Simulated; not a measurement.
# Al2O3: debugging inputs, part 2 of 3

This session on Al2O3 sets out to alter the input in ways that users do by mistake, and trace each outcome to its cause.

DFT r2SCAN, scalar-relativistic, plane waves, PAW.

The input of step 2, to which the differences refer:

```yaml
crystal:
  lattice:
    - [1.500843248, 0.8665122532, 5.76671378]
    - [-1.500843248, 0.8665122532, 5.76671378]
    - [0.0, -1.7330245065, 5.76671378]
  atoms:
    - { symbol: Al, position: [0.80706128, 0.80706128, 0.80706128] }
    - { symbol: Al, position: [0.30673961, 0.30673961, 0.30673961] }
    - { symbol: O, position: [0.97182741, 0.97182741, 0.97182741] }
    - { symbol: O, position: [0.41787587, 0.41787587, 0.41787587] }
    - { symbol: O, position: [0.19349481, 0.19349481, 0.19349481] }
basis:
  ecutwfc: 500
kpoints:
  mp_grid: { grid: [12, 12, 12] }
hamiltonian:
  xc: r2scan
scf:
  occupations: { method: gaussian, width: 0.02 }
output:
  forces: true
  stress: true
  eigenvalues: true
  populations: true
  write_density: true
  write_potential: true
  elf: true
  volumetric_format: npy
```

## (4) Trial 1, mended

Input file input.yaml:

```yaml
crystal:
  lattice:
    - [1.500843248, 0.8665122532, 5.76671378]
    - [-1.500843248, 0.8665122532, 5.76671378]
    - [0.0, -1.7330245065, 5.76671378]
  atoms:
    - { symbol: Al, position: [0.8148179958, 0.8293664092, 0.808082168] }
    - { symbol: Al, position: [0.3134694777, 0.2734290809, 0.3179462095] }
    - { symbol: O, position: [0.9893619534, 0.9172359114, 0.9902907656] }
    - { symbol: O, position: [0.4485264718, 0.3908686725, 0.4424316441] }
    - { symbol: O, position: [0.2448715624, 0.135162278, 0.2209889597] }
basis:
  ecutwfc: 500
kpoints:
  mp_grid: { grid: [6, 6, 6] }
hamiltonian:
  xc: r2scan
scf:
  occupations: { method: gaussian, width: 0.02 }
output:
  forces: true
  stress: true
  eigenvalues: true
relax:
  adjacent_minimum: "off"
  f_tol: 0.005
  max_steps: 100
  cell: { stress_tol: 0.05 }
```

On the command line:

```bash
dft run input.yaml --threads 1 --pin off --max-ram 2560MiB --backend cpu --events-out ev --progress --plain --runs-dir out
```

Log:

```text
Warning: RAYON_NUM_THREADS=1 ignored (pool sized by the plan → 1); use --threads N
basis.fft_grid_basis auto: the FFT boxes are laid along the combinations [[1, 0, -1], [0, 1, -1], [0, 0, 1]] of the cell's own vectors, 3.002, 3.002 and 6.021 Å long. The dense box has 24×24×45 points. Along the cell's own vectors, as sized, it would have 45×45×45, 3.52 times as many. basis.fft_grid_basis: typed keeps the cell's own vectors: state it where this run's energies or levels are differenced outside the engine with another run's, or held beside a run that keeps those vectors.
Engine: dft, x86_64-unknown-linux-gnu
Pseudopotentials: kind: paw
Pseudopotential: Al, paw, valence charge 3, recommended cutoff 500 eV (meta_gga), Al.paw
Pseudopotential: O, paw, valence charge 6, recommended cutoff 500 eV (meta_gga), O.paw
Functional definition: r2SCAN
  parameter k0 = 0.174
  parameter k1 = 0.065
  parameter a1 = 4.9479
  exchange = r2scan_x(k0 = k0, k1 = k1, a1 = a1)
  correlation = r2scan_c
Crystal: 5 atoms, lattice volume = 44.998 Å³
Basis set: ecut = 500 eV, 1167 PW (Γ), FFT grids on a1−a3, a2−a3, a3, exchange–correlation on 96×96×180 points (64 copies of the dense FFT grid, shifted against one another)
Bands: 17, of which v1, the nominal top of the filled ones, is band 12 counted from 1 (11 counted from 0)
Symmetry: 1 space group operations
Space group: P1 (ITA 1), of the structure as read, at distance tolerance 3.6e-5 Å
k-points: 112 of 216 (time reversal used)
Non-local potential: Al, projectors of the file, l = 0: 2, l = 1: 2, l = 2: 1
Non-local potential: O, projectors of the file, l = 0: 2, l = 1: 2, l = 2: 1
PAW form: soft (Blöchl's): semilocal exchange-correlation on the pseudo side does not see the compensation charge
PAW frozen core: Al, regenerated for the run's functional (the file was generated under x = pbe(κ = 0.804, μ = 0.2195149727645171), c = pbe(β = 0.06672455060314922))
PAW frozen core: O, regenerated for the run's functional (the file was generated under x = pbe(κ = 0.804, μ = 0.2195149727645171), c = pbe(β = 0.06672455060314922))
PAW one-centre angular grid: Al, 302 points (default); XC on 160 Gauss nodes
PAW one-centre angular grid: O, 302 points (default); XC on 160 Gauss nodes
Initial density: superposition of atomic densities (neutral atoms: chi_scale 0, normalization atom), corrected by the library's trained network
Initial wavefunctions: pseudopotential atomic-orbital guess
Functional: x = r2scan, c = r2scan; τ floored in thin density (d = 2e-4 eV/Å³)
SCF iter   1: F=—  HF=-2793.796996 eV  |F-HF|=—  |Δ(HF+E_count)|=         —  Δρ=9.30e-3  dr2=4.36e-2  dr2_τ=3.51e-1  ethr=1.77e-3  ⟨swp⟩=6.4  Hψ=11472  notcnv=0
preconditioner: auto → none  [insulator: Δε(μ)=5.115 eV  Ē_g=18.070 eV  σ=0.020 eV  W_gap=1.00  n_scr=10 (ndim 8)  ℏωp=27.1 eV  f_vac=0.000  D(μ)=0.00/eV (n_scr^D=0)  ε∞_Penn≈3.3]
SCF iter   2: F=—  HF=-2794.029022 eV  |F-HF|=—  |Δ(HF+E_count)|=   2.32e-1  Δρ=6.02e-3  dr2=6.81e-3  dr2_τ=1.56e-3  ethr=1.82e-4  ⟨swp⟩=3.0  Hψ=5020  notcnv=0  defer=112
SCF iter   3: F=—  HF=-2794.028592 eV  |F-HF|=—  |Δ(HF+E_count)|=   4.31e-4  Δρ=2.59e-3  dr2=1.64e-3  dr2_τ=2.35e-4  ethr=2.84e-5  ⟨swp⟩=2.4  Hψ=3278  notcnv=0  defer=112
SCF iter   4: F=—  HF=-2794.028410 eV  |F-HF|=—  |Δ(HF+E_count)|=   1.82e-4  Δρ=1.00e-3  dr2=3.56e-4  dr2_τ=6.48e-5  ethr=6.84e-6  ⟨swp⟩=2.3  Hψ=3367  notcnv=0  defer=112
SCF iter   5: F=—  HF=-2794.028325 eV  |F-HF|=—  |Δ(HF+E_count)|=   8.47e-5  Δρ=1.32e-4  dr2=4.19e-6  dr2_τ=6.11e-7  ethr=1.48e-6  ⟨swp⟩=2.9  Hψ=3046  notcnv=0  defer=112
SCF iter   6: F=—  HF=-2794.028325 eV  |F-HF|=—  |Δ(HF+E_count)|=   4.00e-7  Δρ=5.40e-5  dr2=8.39e-7  dr2_τ=9.87e-8  ethr=1.75e-8  ⟨swp⟩=2.0  Hψ=3024  notcnv=0  defer=112
SCF iter   7: F=-2794.028326 eV  HF=-2794.028326 eV  |F-HF|=6.55e-9  |Δ(HF+E_count)|=   1.43e-7  Δρ=1.79e-5  dr2=7.76e-8  dr2_τ=1.37e-8  ethr=4.17e-10  ⟨swp⟩=8.0  Hψ=10742  notcnv=0
SCF 1 converged in 7 iterations: F = -2794.028326 eV  dr2 = 7.76e-8
relax step   1: F+E_penalty+E_count = -2794.02832553 eV  Δ(F+E_penalty+E_count) = +0.000e0 eV  max|allowed force component| = 2.756e0 eV/Å  Δτ_max = 0.0000 Å  P = +9.055 GPa  Ω = 44.998 Å³  (7 SCF iters, dr2 threshold 1.00e-7 eV, accepted)
Crystal: 5 atoms, lattice volume = 44.690 Å³
Basis set: ecut = 500 eV, 1161 PW (Γ), FFT grids on a1−a3, a2−a3, a3, exchange–correlation on 96×96×180 points (64 copies of the dense FFT grid, shifted against one another)
Initial density: handed on by an earlier stage of this run
Initial wavefunctions: those handed on with the density
iter 1 solved again at ethr=5.86e-4 eV; its pass at ethr=3.10e-3 eV (dr2=1.41e-1 eV) is discarded
SCF iter   1: F=—  HF=-2794.559198 eV  |F-HF|=—  |Δ(HF+E_count)|=         —  Δρ=1.83e-2  dr2=1.42e-1  dr2_τ=1.07e0  ethr=5.86e-4  ⟨swp⟩=1.0  Hψ=12161  notcnv=0
preconditioner: auto → none  [insulator: Δε(μ)=4.993 eV  Ē_g=17.977 eV  σ=0.020 eV  W_gap=1.00  n_scr=10 (ndim 8)  ℏωp=27.2 eV  f_vac=0.000  D(μ)=0.00/eV (n_scr^D=0)  ε∞_Penn≈3.3]
SCF iter   2: F=—  HF=-2794.545455 eV  |F-HF|=—  |Δ(HF+E_count)|=   1.37e-2  Δρ=8.15e-3  dr2=2.26e-2  dr2_τ=3.78e-3  ethr=5.86e-4  ⟨swp⟩=3.0  Hψ=4063  notcnv=0
SCF iter   3: F=—  HF=-2794.541077 eV  |F-HF|=—  |Δ(HF+E_count)|=   4.38e-3  Δρ=4.39e-3  dr2=4.31e-3  dr2_τ=7.49e-4  ethr=9.43e-5  ⟨swp⟩=2.8  Hψ=4487  notcnv=0  defer=112
SCF iter   4: F=—  HF=-2794.541327 eV  |F-HF|=—  |Δ(HF+E_count)|=   2.50e-4  Δρ=1.76e-3  dr2=7.28e-4  dr2_τ=7.08e-5  ethr=1.80e-5  ⟨swp⟩=2.8  Hψ=3350  notcnv=0  defer=112
SCF iter   5: F=—  HF=-2794.541420 eV  |F-HF|=—  |Δ(HF+E_count)|=   9.27e-5  Δρ=5.86e-4  dr2=7.27e-5  dr2_τ=7.90e-6  ethr=3.03e-6  ⟨swp⟩=2.9  Hψ=2817  notcnv=0  defer=112
SCF iter   6: F=—  HF=-2794.541439 eV  |F-HF|=—  |Δ(HF+E_count)|=   1.99e-5  Δρ=2.05e-4  dr2=1.12e-5  dr2_τ=1.85e-6  ethr=3.03e-7  ⟨swp⟩=2.6  Hψ=2898  notcnv=0  defer=112
SCF iter   7: F=-2794.541438 eV  HF=-2794.541438 eV  |F-HF|=5.99e-8  |Δ(HF+E_count)|=   1.70e-6  Δρ=2.83e-5  dr2=1.90e-7  dr2_τ=5.44e-8  ethr=2.08e-9  ⟨swp⟩=7.3  Hψ=10346  notcnv=0
SCF 2 converged in 7 iterations: F = -2794.541438 eV  dr2 = 1.90e-7
relax step   2: F+E_penalty+E_count = -2794.54143767 eV  Δ(F+E_penalty+E_count) = -5.131e-1 eV  max|allowed force component| = 1.722e0 eV/Å  Δτ_max = 0.1309 Å  P = +5.138 GPa  Ω = 44.690 Å³  energy of the carried Pulay correction = +1.623e-4 eV  (7 SCF iters, dr2 threshold 5.00e-7 eV, accepted)
Crystal: 5 atoms, lattice volume = 45.032 Å³
Basis set: ecut = 500 eV, 1173 PW (Γ), FFT grids on a1−a3, a2−a3, a3, exchange–correlation on 96×96×180 points (64 copies of the dense FFT grid, shifted against one another)
iter 1 solved again at ethr=3.67e-4 eV; its pass at ethr=3.10e-3 eV (dr2=8.82e-2 eV) is discarded
SCF iter   1: F=—  HF=-2794.769990 eV  |F-HF|=—  |Δ(HF+E_count)|=         —  Δρ=1.54e-2  dr2=8.87e-2  dr2_τ=4.35e-1  ethr=3.67e-4  ⟨swp⟩=1.0  Hψ=12239  notcnv=0
preconditioner: auto → none  [insulator: Δε(μ)=5.034 eV  Ē_g=17.995 eV  σ=0.020 eV  W_gap=1.00  n_scr=10 (ndim 8)  ℏωp=27.1 eV  f_vac=0.000  D(μ)=0.00/eV (n_scr^D=0)  ε∞_Penn≈3.3]
SCF iter   2: F=—  HF=-2794.770972 eV  |F-HF|=—  |Δ(HF+E_count)|=   9.82e-4  Δρ=6.02e-3  dr2=1.20e-2  dr2_τ=1.42e-3  ethr=3.67e-4  ⟨swp⟩=2.3  Hψ=3398  notcnv=0
SCF iter   3: F=—  HF=-2794.771079 eV  |F-HF|=—  |Δ(HF+E_count)|=   1.07e-4  Δρ=3.87e-3  dr2=4.77e-3  dr2_τ=7.28e-4  ethr=5.01e-5  ⟨swp⟩=2.6  Hψ=3628  notcnv=0
SCF iter   4: F=—  HF=-2794.770285 eV  |F-HF|=—  |Δ(HF+E_count)|=   7.95e-4  Δρ=1.03e-3  dr2=1.53e-4  dr2_τ=2.70e-5  ethr=1.99e-5  ⟨swp⟩=2.4  Hψ=3416  notcnv=0  defer=5
SCF iter   5: F=—  HF=-2794.770340 eV  |F-HF|=—  |Δ(HF+E_count)|=   5.54e-5  Δρ=3.01e-4  dr2=2.24e-5  dr2_τ=3.93e-6  ethr=6.38e-7  ⟨swp⟩=2.1  Hψ=2983  notcnv=0  defer=5
SCF iter   6: F=—  HF=-2794.770342 eV  |F-HF|=—  |Δ(HF+E_count)|=   2.44e-6  Δρ=8.43e-5  dr2=2.43e-6  dr2_τ=3.84e-7  ethr=9.34e-8  ⟨swp⟩=2.0  Hψ=2906  notcnv=0  defer=5
SCF iter   7: F=-2794.770342 eV  HF=-2794.770342 eV  |F-HF|=2.51e-8  |Δ(HF+E_count)|=   5.84e-7  Δρ=2.33e-5  dr2=9.47e-8  dr2_τ=1.41e-8  ethr=2.08e-9  ⟨swp⟩=5.6  Hψ=8712  notcnv=0
SCF 3 converged in 7 iterations: F = -2794.770342 eV  dr2 = 9.47e-8
relax step   3: F+E_penalty+E_count = -2794.77034181 eV  Δ(F+E_penalty+E_count) = -2.289e-1 eV  max|allowed force component| = 4.038e-1 eV/Å  Δτ_max = 0.1251 Å  P = +0.859 GPa  Ω = 45.032 Å³  energy of the carried Pulay correction = -1.802e-5 eV  (7 SCF iters, dr2 threshold 5.00e-7 eV, accepted)
Crystal: 5 atoms, lattice volume = 45.130 Å³
iter 1 solved again at ethr=2.62e-5 eV; its pass at ethr=3.10e-3 eV (dr2=6.29e-3 eV) is discarded
SCF iter   1: F=—  HF=-2794.781133 eV  |F-HF|=—  |Δ(HF+E_count)|=         —  Δρ=2.84e-3  dr2=6.30e-3  dr2_τ=2.66e-2  ethr=2.62e-5  ⟨swp⟩=1.7  Hψ=11912  notcnv=0
preconditioner: auto → none  [insulator: Δε(μ)=5.057 eV  Ē_g=17.998 eV  σ=0.020 eV  W_gap=1.00  n_scr=10 (ndim 8)  ℏωp=27.1 eV  f_vac=0.000  D(μ)=0.00/eV (n_scr^D=0)  ε∞_Penn≈3.3]
SCF iter   2: F=—  HF=-2794.779699 eV  |F-HF|=—  |Δ(HF+E_count)|=   1.43e-3  Δρ=1.53e-3  dr2=6.92e-4  dr2_τ=1.02e-4  ethr=2.62e-5  ⟨swp⟩=2.5  Hψ=3563  notcnv=0
SCF iter   3: F=—  HF=-2794.779658 eV  |F-HF|=—  |Δ(HF+E_count)|=   4.07e-5  Δρ=7.35e-4  dr2=1.57e-4  dr2_τ=3.11e-5  ethr=2.88e-6  ⟨swp⟩=2.2  Hψ=3355  notcnv=0
SCF iter   4: F=—  HF=-2794.779649 eV  |F-HF|=—  |Δ(HF+E_count)|=   9.45e-6  Δρ=2.89e-4  dr2=1.71e-5  dr2_τ=2.91e-6  ethr=6.53e-7  ⟨swp⟩=2.5  Hψ=2833  notcnv=0
SCF iter   5: F=—  HF=-2794.779656 eV  |F-HF|=—  |Δ(HF+E_count)|=   7.16e-6  Δρ=5.99e-5  dr2=5.84e-7  dr2_τ=9.49e-8  ethr=7.10e-8  ⟨swp⟩=2.9  Hψ=3353  notcnv=0
SCF iter   6: F=-2794.779656 eV  HF=-2794.779656 eV  |F-HF|=2.46e-8  |Δ(HF+E_count)|=   3.71e-7  Δρ=1.48e-5  dr2=5.65e-8  dr2_τ=1.14e-8  ethr=2.08e-9  ⟨swp⟩=5.0  Hψ=8614  notcnv=0
SCF 4 converged in 6 iterations: F = -2794.779656 eV  dr2 = 5.65e-8
relax step   4: F+E_penalty+E_count = -2794.77965605 eV  Δ(F+E_penalty+E_count) = -9.314e-3 eV  max|allowed force component| = 1.730e-1 eV/Å  Δτ_max = 0.0184 Å  P = +0.054 GPa  Ω = 45.130 Å³  energy of the carried Pulay correction = -6.936e-5 eV  (6 SCF iters, dr2 threshold 5.00e-7 eV, accepted)
Crystal: 5 atoms, lattice volume = 45.138 Å³
iter 1 solved again at ethr=1.40e-6 eV; its pass at ethr=3.10e-3 eV (dr2=3.37e-4 eV) is discarded
SCF iter   1: F=—  HF=-2794.780668 eV  |F-HF|=—  |Δ(HF+E_count)|=         —  Δρ=7.99e-4  dr2=3.57e-4  dr2_τ=2.20e-3  ethr=1.40e-6  ⟨swp⟩=2.7  Hψ=10773  notcnv=0
preconditioner: auto → none  [insulator: Δε(μ)=5.064 eV  Ē_g=17.999 eV  σ=0.020 eV  W_gap=1.00  n_scr=10 (ndim 8)  ℏωp=27.1 eV  f_vac=0.000  D(μ)=0.00/eV (n_scr^D=0)  ε∞_Penn≈3.3]
SCF iter   2: F=—  HF=-2794.780597 eV  |F-HF|=—  |Δ(HF+E_count)|=   7.09e-5  Δρ=4.43e-4  dr2=5.28e-5  dr2_τ=5.34e-6  ethr=1.40e-6  ⟨swp⟩=2.5  Hψ=3510  notcnv=0
SCF iter   3: F=—  HF=-2794.780598 eV  |F-HF|=—  |Δ(HF+E_count)|=   1.18e-6  Δρ=2.27e-4  dr2=1.48e-5  dr2_τ=2.62e-6  ethr=2.20e-7  ⟨swp⟩=2.4  Hψ=2998  notcnv=0
SCF iter   4: F=—  HF=-2794.780596 eV  |F-HF|=—  |Δ(HF+E_count)|=   1.80e-6  Δρ=8.57e-5  dr2=1.34e-6  dr2_τ=2.66e-7  ethr=6.18e-8  ⟨swp⟩=2.4  Hψ=2834  notcnv=0
SCF iter   5: F=-2794.780596 eV  HF=-2794.780596 eV  |F-HF|=2.70e-8  |Δ(HF+E_count)|=   2.71e-7  Δρ=2.17e-5  dr2=6.19e-8  dr2_τ=8.39e-9  ethr=2.08e-9  ⟨swp⟩=5.0  Hψ=8413  notcnv=0
SCF 5 converged in 5 iterations: F = -2794.780596 eV  dr2 = 6.19e-8
relax step   5: F+E_penalty+E_count = -2794.78059644 eV  Δ(F+E_penalty+E_count) = -9.404e-4 eV  max|allowed force component| = 1.220e-2 eV/Å  Δτ_max = 0.0077 Å  P = -0.017 GPa  Ω = 45.138 Å³  energy of the carried Pulay correction = -7.394e-5 eV  (5 SCF iters, dr2 threshold 5.00e-7 eV, accepted)
Crystal: 5 atoms, lattice volume = 45.136 Å³
iter 1 solved again at ethr=1.78e-8 eV; its pass at ethr=3.10e-3 eV (dr2=4.28e-6 eV) is discarded
SCF iter   1: F=—  HF=-2794.780610 eV  |F-HF|=—  |Δ(HF+E_count)|=         —  Δρ=1.24e-4  dr2=4.76e-6  dr2_τ=4.91e-5  ethr=1.78e-8  ⟨swp⟩=2.1  Hψ=10443  notcnv=0
preconditioner: auto → none  [insulator: Δε(μ)=5.065 eV  Ē_g=18.001 eV  σ=0.020 eV  W_gap=1.00  n_scr=10 (ndim 8)  ℏωp=27.1 eV  f_vac=0.000  D(μ)=0.00/eV (n_scr^D=0)  ε∞_Penn≈3.3]
SCF iter   2: F=—  HF=-2794.780610 eV  |F-HF|=—  |Δ(HF+E_count)|=   9.06e-7  Δρ=6.28e-5  dr2=8.05e-7  dr2_τ=9.16e-8  ethr=1.78e-8  ⟨swp⟩=2.0  Hψ=3125  notcnv=0
SCF iter   3: F=—  HF=-2794.780610 eV  |F-HF|=—  |Δ(HF+E_count)|=   6.05e-8  Δρ=2.73e-5  dr2=2.27e-7  dr2_τ=3.39e-8  ethr=3.36e-9  ⟨swp⟩=2.4  Hψ=2985  notcnv=0
SCF iter   4: F=—  HF=-2794.780610 eV  |F-HF|=—  |Δ(HF+E_count)|=   4.05e-8  Δρ=9.73e-6  dr2=1.83e-8  dr2_τ=3.37e-9  ethr=9.46e-10  ⟨swp⟩=2.5  Hψ=2908  notcnv=0
SCF iter   5: F=-2794.780610 eV  HF=-2794.780610 eV  |F-HF|=1.60e-10  |Δ(HF+E_count)|=  6.42e-10  Δρ=2.80e-6  dr2=1.13e-9  dr2_τ=1.91e-10  ethr=3.88e-11  ⟨swp⟩=4.0  Hψ=6048  notcnv=0
SCF 6 converged in 5 iterations: F = -2794.780610 eV  dr2 = 1.13e-9
relax step   6: F+E_penalty+E_count = -2794.78061043 eV  Δ(F+E_penalty+E_count) = -1.399e-5 eV  max|allowed force component| = 5.296e-4 eV/Å  Δτ_max = 0.0011 Å  P = +0.002 GPa  Ω = 45.136 Å³  energy of the carried Pulay correction = -7.251e-5 eV  (5 SCF iters, dr2 threshold 9.30e-9 eV, accepted)
Initial wavefunctions: pseudopotential atomic-orbital guess (no wavefunctions were taken with the density)
iter 1 solved again at ethr=7.25e-9 eV; its pass at ethr=3.10e-3 eV (dr2=1.74e-6 eV) is discarded
SCF iter   1: F=—  HF=-2794.780643 eV  |F-HF|=—  |Δ(HF+E_count)|=         —  Δρ=8.79e-5  dr2=6.35e-8  dr2_τ=1.02e-8  ethr=7.25e-9  ⟨swp⟩=3.1  Hψ=16655  notcnv=0
SCF iter   2: F=—  HF=-2794.780654 eV  |F-HF|=—  |Δ(HF+E_count)|=   1.13e-5  Δρ=4.39e-5  dr2=1.58e-8  dr2_τ=3.93e-7  ethr=2.64e-10  ⟨swp⟩=2.0  Hψ=3023  notcnv=0
SCF iter   3: F=—  HF=-2794.780657 eV  |F-HF|=—  |Δ(HF+E_count)|=   2.87e-6  Δρ=2.29e-6  dr2=1.63e-9  dr2_τ=3.05e-10  ethr=6.58e-11  ⟨swp⟩=2.0  Hψ=3248  notcnv=0
SCF iter   4: F=-2794.780657 eV  HF=-2794.780657 eV  |F-HF|=3.64e-12  |Δ(HF+E_count)|=  4.05e-10  Δρ=3.75e-7  dr2=2.73e-11  dr2_τ=8.54e-12  ethr=1.00e-12  ⟨swp⟩=3.4  Hψ=7929  notcnv=0
SCF 7 converged in 4 iterations: F = -2794.780657 eV  dr2 = 2.73e-11
relax step   7: F+E_penalty+E_count = -2794.78065685 eV  Δ(F+E_penalty+E_count) = -4.642e-5 eV  max|allowed force component| = 5.491e-4 eV/Å  Δτ_max = 0.0000 Å  P = -0.008 GPa  Ω = 45.136 Å³  stress off target by 1.70e-2 GPa  SCF on the basis re-selected at this cell (its energy is not comparable with the rows above)  (4 SCF iters)
basis re-selected at this cell: Δ(F+E_penalty+E_count) = -4.642e-5 eV, ΔP = -0.011 GPa vs the last step (what re-selecting the basis moved, of the pressure what is left beyond the Pulay correction that the steps carried, after the strain that the cell walked since its last selection, with what the two solves' SCF thresholds leave and, on support functions, any second-order correction that the steps lacked; it is no measure of the basis error at this ecutwfc). This SCF's stress stands 1.70e-2 GPa from its target on what of the cell is left free (relax.cell.stress_tol is 5.00e-2 GPa) and its largest allowed force component is 5.49e-4 eV/Å (relax.f_tol is 5.00e-3 eV/Å): within both
SCF converged after 4 iterations
Free energy (F): -2794.780657 eV
Harris-Foulkes:  -2794.780657 eV  (|F-HF|=3.64e-12)
Internal energy: -2794.780657 eV  (E = F + TS)
E sigma→0 (E₀):  -2794.780657 eV
Fermi energy:    9.945282 eV
--- Per-component energies (eV) ---
  E_band       = 3.101440
  E_kinetic    = 594.253815
  E_local      = -1039.390649  (includes V_loc(G=0)·N_el)
  E_nonlocal   = 159.634863
  E_hartree    = 386.817639
  E_xc         = -299.775541
  E_vxc        = -388.316228  (∫ρ·V_xc dr)
  E_paw        = -1428.332229  (= ΣΔE_a)
  E_vpaw       = -120.383257  (= ΣTr[D̂ρ^β])
  E_aug_tail   = 0.003268  (compensation charges beyond the density's cutoff)
  E_vtau       = 23.664276  (kinetic-family band-sum trace: ∫τ·v_τ [+ j·A + Jᵃ·Aᵃ] dr)
  E_ewald      = -1167.775783
  E_core_change = -0.216039  (= ΣΔE_core)
  E_smearing   = -0.000000  (= −TS)
  E_closure    = -0.000000  (closes the sum)
  Σ components = -2794.780657   (vs F -2794.780657, Δ=0.00e0)
--- Forces (eV/Å), atoms counted from 1 ---
  atom   1  Al    -0.00006379    -0.00002523    -0.00064506
  atom   2  Al    -0.00007102    -0.00004000    -0.00025354
  atom   3  O     -0.00010654     0.00007113     0.00020894
  atom   4  O      0.00008579     0.00006553    -0.00012024
  atom   5  O      0.00015239    -0.00006306     0.00033011
  max |Σ_I F_I| component: 4.80e-4 eV/Å
--- Stress (GPa, compression-positive) ---
       -0.001526       0.001147      -0.000437
        0.001146      -0.006388      -0.000031
       -0.000437      -0.000058      -0.017016
  P = ⅓ Tr σ = -0.0083 GPa (-0.083 kbar)
--- Band table (eV; the first three rows and the last of 112) ---
  k-point 0: bands = ["-13.3970", "-11.6319", "-10.4816", "2.3572", "2.8939", "3.4302", "3.4305", "5.4866", "5.4867", "6.4018", "6.4019", "7.4128", "12.4777", "16.0123", "16.1542", "21.0044", "21.0052"]
  k-point 1: bands = ["-13.1289", "-11.4818", "-10.3854", "1.6784", "2.6409", "3.2711", "3.4509", "4.9476", "5.1912", "5.7261", "6.4011", "7.0651", "13.7872", "16.5114", "17.0264", "20.1367", "20.7914"]
  k-point 2: bands = ["-12.5101", "-11.1180", "-10.2804", "0.4999", "1.9799", "2.8055", "2.9777", "4.2140", "4.7051", "5.5114", "6.3210", "6.5154", "15.1268", "16.5979", "17.9202", "19.9931", "20.6713"]
  k-point 111: bands = ["-13.1657", "-12.2214", "-10.0670", "1.3022", "3.4162", "3.4164", "5.2819", "5.5590", "5.5591", "5.6006", "6.3422", "6.3422", "13.9184", "14.7176", "16.0286", "20.9219", "20.9227"]
--- Relaxed structure (6 steps of the walk, 6 accepted, 1 SCFs on fresh bases) ---
  F+E_penalty+E_count = -2794.78065685 eV   max|allowed force component| = 5.491e-4 eV/Å   (the final SCF, on the basis selected at the relaxed cell)
  cell:  # Å, volume = 45.1357 Å³
    - [1.5014023038632183, 0.8668513653326967, 5.780000910107486]
    - [-1.5013866607565505, 0.8668834771206434, 5.779992013687322]
    - [3.563117745632508e-5, -1.733701587481756, 5.779991464956661]
  atoms:
    - { symbol: Al, position: [0.8297602200422753, 0.7767694359064095, 0.8235037165233822] }
    - { symbol: Al, position: [0.3294994418814745, 0.2764907710379903, 0.3232326074171918] }
    - { symbol: O, position: [0.9947703412742145, 0.9417499730934302, 0.9884820304385838] }
    - { symbol: O, position: [0.4406647541196921, 0.38768305534021774, 0.4344249773573279] }
    - { symbol: O, position: [0.21635270378234392, 0.16336911662195278, 0.2100964151635145] }
```

Run time: 65 s. Hardware: 1 thread of Intel Xeon 6975P-C (Granite Rapids), shared host; peak memory 0.54 GiB.

The steps of the relaxation:

```
step  energy from step 1 (eV/cell)  largest force component (eV/Å)  pressure (GPa)  volume (Å³)
   1                        0.0000                          2.7562            9.06        45.00
   2                       -0.5131                          1.7221            5.14        44.69
   3                       -0.7420                          0.4038            0.86        45.03
   4                       -0.7513                          0.1730            0.05        45.13
   5                       -0.7523                          0.0122           -0.02        45.14
   6                       -0.7523                          0.0005            0.00        45.14
   7                       -0.7523                          0.0005           -0.01        45.14
```

Step 1 is the start. Step 7 repeats the geometry before it on a plane-wave basis chosen anew for that cell, so its energy need not be comparable with the rows above.

|  | before | after | change |
| --- | --- | --- | --- |
| a (Å) | 6.021 | 6.034 | +0.2 % |
| b (Å) | 6.021 | 6.034 | +0.2 % |
| c (Å) | 6.021 | 6.034 | +0.2 % |
| α (°) | 28.87 | 28.81 | -0.2 % |
| β (°) | 28.87 | 28.81 | -0.2 % |
| γ (°) | 28.87 | 28.81 | -0.2 % |
| volume (Å³/atom) | 9.00 | 9.03 | +0.3 % |
| shortest distance (Å) | 1.681 | 1.734 | +3.1 % |
| space group (0.01 Å) | P1 | R3m | changed |

Result: -558.9561 eV/atom at zero smearing, volume 9.03 Å³/atom and a gap of 5.06 eV on the mesh.

[end of part 2 of 3]
